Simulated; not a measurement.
# NbN: stress in a strained cell, part 2 of 2

NbN is deformed so: equal xy, yz and zx engineering shear strains of +2 %. What stress and forces result, by LAPW, PAW and all-electron datasets made for the crystal?

DFT PBE; a database cell (COD). «Crystal datasets» are all-electron PAW datasets made for this crystal.

### Step 5. Datasets made for this crystal

File input.yaml:

```yaml
crystal:
  lattice:
    - [0.04389, 2.216445, 2.216445]
    - [2.216445, 0.04389, 2.216445]
    - [2.216445, 2.216445, 0.04389]
  atoms:
    - { symbol: Nb, position: [0.5, 0.5, 0.5] }
    - { symbol: "N", position: [0.0, 0.0, 0.0] }
kpoints:
  mp_grid: { grid: [13, 13, 13] }
scf:
  occupations: { method: fermi_dirac, width: 0.08 }
hamiltonian:
  xc: pbe
  pseudopotentials: { kind: all_electron, datasets: crystal }
output:
  forces: true
  stress: true
  eigenvalues: true
  efg: { contact_densities: true }
```

Run with:

```bash
$ dft run input.yaml --threads 1 --pin off --max-ram 3072MiB --backend cpu --events-out ev --progress --plain --runs-dir out
```

What it wrote:

```text
hamiltonian.pseudopotentials.datasets: crystal makes datasets for this crystal and solves the spheres of its atoms anew in each pass: cutoff 360.0 eV, the density's 1440.0 eV; for an error of 0.50 meV an atom under PBE, 1.0 meV for the cell; an energy difference from a run of another recipe may be off by several times the error for the cell, under r2SCAN by more, where some 0.1 meV an atom stays at smaller errors; N in spheres of 0.995 Å, 5 of its electrons in bands; Nb in spheres of 1.196 Å, 13 of its electrons in bands
band count auto-derived: 15 (N_el = 18.0; filled up to band 9; 13 by the electrons, moments and atoms)
Nb: output.efg is read without spin–orbit coupling, which moves field gradients at and beside such atoms by some per cent and up to a factor of two; PAW files take it under magnetization.noncollinear and magnetization.spin_orbit
Engine: dft
Pseudopotentials: kind: all_electron
Pseudopotential: Nb, paw, valence charge 13, recommended cutoff 360 eV (normal), Koelling and Harmon's equation, gaussian nucleus
Pseudopotential: N, paw, valence charge 5, recommended cutoff 360 eV (normal), Koelling and Harmon's equation, gaussian nucleus
Functional definition: PBE
  parameter kappa = 0.804
  parameter beta = 0.06672455060314922
  exchange = pbe_x(kappa = kappa, mu = beta*pi^2/3)
  correlation = pbe_c(beta = beta)
Crystal: 2 atoms, lattice volume = 21.130 Å³
Basis set: ecut = 360 eV, 331 PW (Γ), exchange–correlation on 40×40×40 points (8 copies of the dense FFT grid, shifted against one another)
Bands: 15, of which v1, the nominal top of the filled ones, is band 9 counted from 1 (8 counted from 0)
Symmetry: 12 space group operations
Space group: R-3m (ITA 166), of the structure as read, at distance tolerance 2.8e-5 Å
k-points: 231 of 2197
Non-local potential: Nb, projectors of the file, l = 0: 2, l = 1: 2, l = 2: 1
Non-local potential: N, projectors of the file, l = 0: 1, l = 1: 2
PAW form: soft (Blöchl's): semilocal exchange-correlation on the pseudo side does not see the compensation charge
PAW one-centre angular grid: Nb, 590 points (default); XC on its mesh's 1843 points in the sphere
PAW one-centre angular grid: N, 110 points (default); XC on its mesh's 1955 points in the sphere
Initial density: superposition of atomic densities (neutral atoms: chi_scale 0, normalization atom)
Initial wavefunctions: pseudopotential atomic-orbital guess
Functional: x = pbe(κ = 0.804, μ = 0.2195149727645171), c = pbe(β = 0.06672455060314922)
iter 1 solved again at ethr=7.75e-2 eV; its pass at ethr=1.00e-1 eV (dr2=1.40e1 eV) is discarded
SCF iter   1: F=—  HF=-105441.096774 eV  |F-HF|=—  |Δ(HF+E_count)|=         —  Δρ=2.26e-1  dr2=1.34e1  ethr=7.75e-2  ⟨swp⟩=2.0  Hψ=18725  notcnv=0
preconditioner: auto → none  [metal: Δε(μ)=0.015 eV  Ē_g=22.493 eV  σ=0.080 eV  W_gap=0.05  n_scr=8 (ndim 8)  ℏωp=32.3 eV  f_vac=0.000  D(μ)=0.78/eV (n_scr^D=8)  sad-step TF]
iter 2 solved again at ethr=5.87e-3 eV; its pass at ethr=7.43e-2 eV (dr2=1.06e0 eV) is discarded
SCF iter   2: F=—  HF=-105438.034294 eV  |F-HF|=—  |Δ(HF+E_count)|=    3.06e0  Δρ=6.34e-2  dr2=1.03e0  ethr=5.87e-3  ⟨swp⟩=2.2  Hψ=13917  notcnv=0  defer=21
SCF iter   3: F=—  HF=-105437.797777 eV  |F-HF|=—  |Δ(HF+E_count)|=   2.37e-1  Δρ=4.65e-2  dr2=2.90e-1  ethr=5.74e-3  ⟨swp⟩=3.2  Hψ=8654  notcnv=0  defer=3
SCF iter   4: F=—  HF=-105437.781828 eV  |F-HF|=—  |Δ(HF+E_count)|=   1.59e-2  Δρ=1.72e-2  dr2=3.11e-2  ethr=1.61e-3  ⟨swp⟩=2.2  Hψ=6981  notcnv=0  defer=19
SCF iter   5: F=—  HF=-105437.776796 eV  |F-HF|=—  |Δ(HF+E_count)|=   5.03e-3  Δρ=3.66e-3  dr2=2.50e-3  ethr=1.73e-4  ⟨swp⟩=3.0  Hψ=9487  notcnv=0  defer=4
SCF iter   6: F=—  HF=-105437.776981 eV  |F-HF|=—  |Δ(HF+E_count)|=   1.86e-4  Δρ=9.56e-4  dr2=7.71e-5  ethr=1.39e-5  ⟨swp⟩=3.0  Hψ=6041  notcnv=0  defer=2
SCF iter   7: F=—  HF=-105437.776959 eV  |F-HF|=—  |Δ(HF+E_count)|=   2.26e-5  Δρ=2.37e-4  dr2=5.75e-6  ethr=4.28e-7  ⟨swp⟩=3.0  Hψ=8698  notcnv=0  defer=1
SCF iter   8: F=-105437.776959 eV  HF=-105437.776959 eV  |F-HF|=4.29e-9  |Δ(HF+E_count)|=   3.39e-8  Δρ=2.52e-5  dr2=4.92e-8  ethr=3.20e-8  ⟨swp⟩=3.0  Hψ=6044  notcnv=0
SCF 1 converged in 8 iterations: F = -105437.776959 eV  dr2 = 4.92e-8
  Residual-converged pass: ⟨swp⟩=4.0  Hψ=8543  notcnv=0  max |occ|·‖R‖ = 5.2e-6 eV (tolerance 5.3e-6 eV)  dr2=4.93e-8  dr2_onsite=5.91e-8  max |Δocc| = 1.9e-8
SCF converged after 8 iterations
Free energy (F): -105437.776959 eV
Harris-Foulkes:  -105437.776959 eV  (|F-HF|=4.29e-9)
Internal energy: -105437.758763 eV  (E = F + TS)
E sigma→0 (E₀):  -105437.767861 eV
Entropy (-TS):   -0.018196 eV (-9.098 meV/atom)
Past the cutoff: the bands carry plane waves up to 1.75 times it, of which those up to 1.5 times it add -0.000248 eV an atom, each by itself; the spheres take 0.000112 eV an atom off the energy for waves past 1.75 times it
By the cutoff:   a pressure is off by up to 0.006 GPa (1.2 times the spheres' own share and the shells' term, over an atom's volume, and 0.004 GPa: a bound that held against runs at twice the plane waves)
Past the cutoffs: a stress includes 0.0022 GPa for waves and charges beyond them, in addition to the slope of what the spheres take
In the spheres:  the bands' charges fall short by 1.6e-6 e at most (sound up to 1e-3)
Fermi energy:    22.547730 eV
--- Per-component energies (eV) ---
  The terms above E_closure are by the made datasets' own strengths, without shells solved beside the bands.
--- Forces (eV/Å), atoms counted from 1 ---
  atom   1  Nb     0.00000000    -0.00000000     0.00000000
  atom   2  N      0.00000000     0.00000000    -0.00000000
  max |Σ_I F_I| component: 8.15e-30 eV/Å
--- Stress (GPa, compression-positive) ---
        7.201211      -1.720391      -1.720391
       -1.720391       7.201211      -1.720391
       -1.720391      -1.720391       7.201211
  P = ⅓ Tr σ = 7.2012 GPa (72.012 kbar)
--- PAW observables at the nuclei: V_zz in 10²¹ V/m², potentials from the cell's mean, atoms counted from 1 ---
  atom   1  Nb V_zz =    +0.083309   η = 0.0000   by run symmetry: allowed
            electrostatic potential = -6145.681040 V   contact ρ = 540962.465627 e/Å³
  atom   2  N  V_zz =    +0.153076   η = 0.0000   by run symmetry: allowed
            electrostatic potential = -526.350916 V   contact ρ = 1414.721000 e/Å³
--- Band table (eV; the first three rows and the last of 231) ---
  k-point 0: bands = ["-33.8199", "-9.5256", "-9.4548", "-9.4548", "4.9287", "19.1063", "19.2748", "19.2748", "20.2616", "20.6745", "20.6745", "22.4361", "22.4361", "25.8486"]
  k-point 1: bands = ["-33.8118", "-9.5468", "-9.5066", "-9.4615", "5.0597", "18.5576", "18.6192", "18.7671", "20.5118", "20.8699", "20.9777", "23.0363", "23.0412", "26.2068"]
  k-point 2: bands = ["-33.7892", "-9.7162", "-9.5352", "-9.4798", "5.4270", "17.3708", "17.6393", "17.8572", "21.0027", "21.3369", "21.4075", "24.3340", "24.3420", "27.0753"]
  k-point 230: bands = ["-33.6924", "-10.5186", "-9.5805", "-9.5425", "7.3236", "13.5882", "15.7212", "15.7582", "23.6270", "23.8651", "24.2918", "27.5772", "29.1248", "29.1765"]
```

It took 18 s on 1 thread of Intel Xeon Platinum 8488C (Sapphire Rapids), shared host; peak memory 0.65 GiB.

Result: pressure 7.20 GPa; no gap; Vzz Nb1 0.08 (η = 0.00), N2 0.15 (η = 0.00) (10²¹ V/m²).

### Step 6. Stress and forces compared

Stress (GPa, compression positive):

```
          method    xx    yy    zz     yz     xz     xy
            LAPW  7.20  7.20  7.20  -1.72  -1.72  -1.72
             PAW  7.24  7.24  7.24  -1.71  -1.71  -1.71
crystal datasets  7.20  7.20  7.20  -1.72  -1.72  -1.72
```

| method | pressure (GPa) | Vzz Nb1 (10²¹ V/m²) | Vzz N2 (10²¹ V/m²) | SCF cycles, all passes |
| --- | --- | --- | --- | --- |
| LAPW | 7.20 | – | – | 10 |
| PAW | 7.24 | 0.08 | 0.16 | 6 |
| crystal datasets | 7.20 | 0.08 | 0.15 | 8 |

### Step 7. Results

This closing draws on all 2 parts.

```
                                 quantity                                           value
                                 pressure  LAPW 7.20, PAW 7.24, crystal datasets 7.20 GPa
largest shear or deviatoric stress (LAPW)                                        1.72 GPa
```

In words: The largest part of the stress beyond the pressure is 1.72 GPa in size; the atoms are carried along and not relaxed. No run of the undeformed cell stands beside it, so the pressure holds what the given cell had before the change. PAW: stress within 0.04 GPa of LAPW. Crystal datasets: stress within 0.01 GPa of LAPW.
